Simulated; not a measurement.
**SeO+ (quartet): correlated methods under varied settings**

Aim: run SeO+ (quartet) at one geometry under a spread of methods and options, and see what each costs and gives.

Program: an electronic-structure code, Gaussian basis. Level of theory: the settings change from run to run. These are calculated values, not measurements.

19 further runs of the same task are left out: 7 that didn't finish, 12 set aside as unsound or not needed.

## 1. What is computed

The geometry is a PBE0/def2-TZVP stationary point (not a proven minimum) of the parent state, kept for this charge and spin. No spin-orbit coupling is included. The filled d shell of Se may be among the frozen orbitals whatever the setting's name suggests; the logs give the count.

2 atoms, charge 1, spin multiplicity 4.

Atoms are counted from 1 here; the program's logs count them from 0.

Bond lengths: O1–Se2 1.633 Å.

As a file:

```
O     0.0000    0.0000    0.0000
Se    0.0000    0.0000    1.6328
```

## 2. CCSD/cc-pVDZ

in.yaml

```yaml
crystal:
  periodic: [false, false, false]
  atoms:
    - {symbol: O, position_ang: [0.000000, 0.000000, 0.000000]}
    - {symbol: Se, position_ang: [0.000000, 0.000000, 1.632800]}
basis:
  gaussian: {orbitals: cc-pVDZ}
total_charge: 1
magnetization: {spin_polarized: true, initial_magnetization: 3}
hamiltonian: {xc: {name: r2SCAN}}
correlation: {method: ccsd, electrons: outside_noble_gas}
output: {forces: true}
```

Started as:

```
$ dft run in.yaml --threads 1 --pin off --events-out ev --progress --plain --max-ram 2393MiB
```

Standard output (excerpt; [...] marks lines left out):

```text
Functional definition: r2SCAN
  name "r2SCAN"
  cite "Furness, Kaplan, Ning, Perdew & Sun, J. Phys. Chem. Lett. 11, 8208 (2020) doi:10.1021/acs.jpclett.0c02405"
  cite "Furness, Kaplan, Ning, Perdew & Sun, J. Phys. Chem. Lett. 11, 9248 (2020) doi:10.1021/acs.jpclett.0c03077"
  parent r2scan
[...]
457 factors; integrals over basis functions are off by at most 6.8e-4 eV
[...]
mean field -67380.25002491 eV, -2476.1785164417 hartree, gradient 8.3e-6 eV, S^2 3.759744; 6 other end points of the search recorded, 0 dependent functions left out
15 core orbitals not correlated: weight in the atoms' cores, before any rotation towards them, 0.999 or more for the frozen orbitals, at most 0.001 for the correlated occupied ones
reference -67326.89813142 eV, -2474.2178705189 hartree; 7, 4 occupied and 19, 22 virtual orbitals, 457 factors
second order -6.11760864 eV of doubles, -0.25111843 eV of singles
cycle   1  -6.46739934 eV  change   -1.1e-1 eV  update   7.0e-2
[...]
cycle  14  -6.71854038 eV  change    3.2e-7 eV  update   2.2e-7
[...]
Total energy: -67333.61667180 eV, -2474.4647723241 hartree
Atom 0 at     0.000000     0.000000     0.000000 Å, force    -0.000000    -0.000000    -7.746687 eV/Å
Atom 1 at     0.000000     0.000000     1.632800 Å, force    -0.000000    -0.000000     7.746687 eV/Å
Dipole moment:     0.000000     0.000000     0.216555 e Å
```

It took 20 s on 1 thread of AMD EPYC, shared host.

From the report: ⟨S²⟩ of the determinant 3.760 (pure quartet: 3.75); correlation -6.7185 eV; T1 0.014; largest double amplitude 0.06. The orbitals are Kohn-Sham ones, so correlation energy and T1 don't compare with those on Hartree-Fock orbitals.

## 3. BCCD on ROHF/def2-SVPD

in.yaml

```yaml
crystal:
  periodic: [false, false, false]
  atoms:
    - {symbol: O, position_ang: [0.000000, 0.000000, 0.000000]}
    - {symbol: Se, position_ang: [0.000000, 0.000000, 1.632800]}
basis:
  gaussian: {orbitals: def2-SVPD}
total_charge: 1
magnetization: {spin_polarized: false, initial_magnetization: 3}
correlation: {method: bccd, electrons: outside_noble_gas}
accuracy: high
output: {forces: true}
```

Same command.

Standard output (excerpt; [...] marks lines left out):

```text
Functional definition: HF
  name "HF"
  cite "Fock, Z. Phys. 61, 126 (1930) doi:10.1007/BF01340294"
  parent pbe
[...]
1064 factors; integrals over basis functions are off by at most 4.7e-9 eV
[...]
mean field -67318.19290007 eV, -2473.8979591675 hartree, gradient 3.4e-8 eV, S^2 3.750000; 11 other end points of the search recorded, 0 dependent functions left out
[...]
determinant -67318.19290007 eV, -2473.8979591675 hartree, with singles and doubles -67325.16657221 eV, -2474.1542368918 hartree
determinant -67316.28291425 eV, -2473.8277684833 hartree, with singles and doubles -67323.92265506 eV, -2474.1085237795 hartree
determinant -67312.73711569 eV, -2473.6974627897 hartree, with singles and doubles -67319.24876154 eV, -2473.9367613611 hartree
15 core orbitals not correlated: weight in the atoms' cores, before any rotation towards them, 0.999 or more for the frozen orbitals, at most 0.000 for the correlated occupied ones
reference -67318.19290007 eV, -2473.8979591675 hartree; 7, 4 occupied and 42, 45 virtual orbitals, 1064 factors
second order -6.12568970 eV of doubles, -0.17615716 eV of singles
cycle   1  -6.95467246 eV  change   -1.7e-1 eV  update   2.2e-2
[...]
cycle  24  -6.96467900 eV  change  -6.7e-10 eV  update  5.3e-10
[...]
Total energy: -67325.15757907 eV, -2474.1539063999 hartree
Atom 0 at     0.000000     0.000000     0.000000 Å, force    -0.000000     0.000000    -7.383203 eV/Å
Atom 1 at     0.000000     0.000000     1.632800 Å, force     0.000000    -0.000000     7.383203 eV/Å
Dipole moment:    -0.000000     0.000000     0.214441 e Å
```

Run time: 77 s. Hardware: 1 thread of AMD EPYC, shared host; peak memory 0.47 GiB.

From the report: correlation -6.9647 eV; largest double amplitude 0.04.

## 4. BCCD(T)/def2-mTZVP

in.yaml

```yaml
crystal:
  periodic: [false, false, false]
  atoms:
    - {symbol: O, position_ang: [0.000000, 0.000000, 0.000000]}
    - {symbol: Se, position_ang: [0.000000, 0.000000, 1.632800]}
basis:
  gaussian: {orbitals: def2-mTZVP}
total_charge: 1
magnetization: {spin_polarized: false, initial_magnetization: 3}
hamiltonian: {xc: {name: r2SCAN}}
correlation: {method: bccd_t, electrons: outside_noble_gas}
```

Launched as before.

Standard output (excerpt; [...] marks lines left out):

```text
Functional definition: r2SCAN
  name "r2SCAN"
  cite "Furness, Kaplan, Ning, Perdew & Sun, J. Phys. Chem. Lett. 11, 8208 (2020) doi:10.1021/acs.jpclett.0c02405"
  cite "Furness, Kaplan, Ning, Perdew & Sun, J. Phys. Chem. Lett. 11, 9248 (2020) doi:10.1021/acs.jpclett.0c03077"
  parent r2scan
[...]
536 factors; integrals over basis functions are off by at most 1.1e-3 eV
[...]
mean field -67381.70019927 eV, -2476.2318093665 hartree, gradient 7.3e-6 eV, S^2 3.750000; 6 other end points of the search recorded, 0 dependent functions left out
[...]
15 core orbitals not correlated: weight in the atoms' cores, before any rotation towards them, 0.999 or more for the frozen orbitals, at most 0.000 for the correlated occupied ones
reference -67328.20379255 eV, -2474.2658526807 hartree; 7, 4 occupied and 38, 41 virtual orbitals, 536 factors
second order -6.79272202 eV of doubles, -0.47767951 eV of singles
cycle   1  -7.26797793 eV  change   -5.5e-3 eV  update   8.1e-2
[...]
cycle  11  -7.53323479 eV  change   -1.1e-5 eV  update   7.1e-6
perturbative correction -0.23589160 eV, -0.0086688564 hartree
Total energy: -67335.97291894 eV, -2474.5513628094 hartree
```

Wall time 36 s (1 thread of AMD EPYC, shared host).

From the report: correlation -7.7691 eV; largest double amplitude 0.05.

## 5. MRCISD+Q(9,6)/cc-pVDZ

in.yaml

```yaml
crystal:
  periodic: [false, false, false]
  atoms:
    - {symbol: O, position_ang: [0.000000, 0.000000, 0.000000]}
    - {symbol: Se, position_ang: [0.000000, 0.000000, 1.632800]}
basis:
  gaussian: {orbitals: cc-pVDZ}
total_charge: 1
magnetization: {spin_polarized: false, initial_magnetization: 3}
correlation: {method: fic_mrcisd_q, electrons: outside_noble_gas, active_space: {window: {electrons: 9, orbitals: 6}}}
```

Launched as before.

Standard output (excerpt; [...] marks lines left out):

```text
Functional definition: HF
  name "HF"
  cite "Fock, Z. Phys. 61, 126 (1930) doi:10.1007/BF01340294"
  parent pbe
[...]
457 factors; integrals over basis functions are off by at most 6.8e-4 eV
[...]
mean field -67327.10306924 eV, -2474.2254018451 hartree, gradient 1.9e-6 eV, S^2 3.750000; 9 other end points of the search recorded, 0 dependent functions left out
reference -67327.10306924 eV, -2474.2254018451 hartree; 22, 19 occupied and 19, 22 virtual orbitals, 457 factors
state -67327.11187579 eV, -2474.2257254796 hartree
contracted CI cycle   1: correlation 0.00000000 eV, 0.0000000000 hartree, residual 2.49e1 eV
contracted CI cycle   2: correlation -6.02181502 eV, -0.2212976204 hartree, residual 3.79e0 eV
contracted CI cycle   3: correlation -6.21772474 eV, -0.2284971699 hartree, residual 1.12e0 eV
contracted CI cycle   4: correlation -6.23660888 eV, -0.2291911490 hartree, residual 4.57e-1 eV
contracted CI cycle   5: correlation -6.24007910 eV, -0.2293186773 hartree, residual 1.75e-1 eV
contracted CI cycle   6: correlation -6.24057448 eV, -0.2293368820 hartree, residual 5.49e-2 eV
contracted CI cycle   7: correlation -6.24062290 eV, -0.2293386614 hartree, residual 1.99e-2 eV
contracted CI cycle   8: correlation -6.24062942 eV, -0.2293389010 hartree, residual 7.10e-3 eV
contracted CI cycle   9: correlation -6.24063033 eV, -0.2293389347 hartree, residual 2.85e-3 eV
contracted CI cycle  10: correlation -6.24063047 eV, -0.2293389396 hartree, residual 1.05e-3 eV
contracted CI cycle  11: correlation -6.24063048 eV, -0.2293389403 hartree, residual 3.50e-4 eV
state -67327.11187579 eV, -2474.2257254796 hartree; corrected -67333.86840519 eV, -2474.4740233557 hartree
WARN: 1 active orbitals are nearly empty or full. The corrections depend on them more than the energy does, and are more stable in an active space without them
Total energy: -67333.86840519 eV, -2474.4740233557 hartree
```

Wall time 15 s (1 thread of AMD EPYC, shared host).

From the report: 4 determinants; active occupations 2.00, 2.00, 2.00, 1.00, 1.00, 1.00. The report marks this result as in doubt.

## 6. All runs side by side

Where basis and cores are those of an earlier UCCSDT(Q)/cc-pVDZ run (-67333.9959 eV), and the state is the same kind, the miss against it is given. † marks a result that the program doubts.

```
                                  level         correlated  functions  energy (eV)  from UCCSDT(Q) (meV)  time
      CCSD/cc-pVDZ (on r2SCAN orbitals)  outside noble gas         41  -67333.6167                 379.2  20 s
                 BCCD on ROHF/def2-SVPD  outside noble gas         64  -67325.1576                        77 s
BCCD(T)/def2-mTZVP (on r2SCAN orbitals)  outside noble gas         60  -67335.9729                        36 s
                MRCISD+Q(9,6)/cc-pVDZ †  outside noble gas         41  -67333.8684                 127.5  15 s
```

## 7. Results

| quantity | value |
| --- | --- |
| runs | 4 |
| quickest | MRCISD+Q(9,6)/cc-pVDZ †, 15 s |
| slowest | BCCD on ROHF/def2-SVPD, 77 s |

**Reading.** Total energies in different bases, with other cores or another treatment of relativity can't be set against each other. BCCD on ROHF/def2-SVPD took 5 times as long as MRCISD+Q(9,6)/cc-pVDZ †; the jobs differ in more than the method. Among the correlated runs with a miss given, it spans +127 to +379 meV. Cores frozen from Kohn-Sham orbitals shift the total energy.
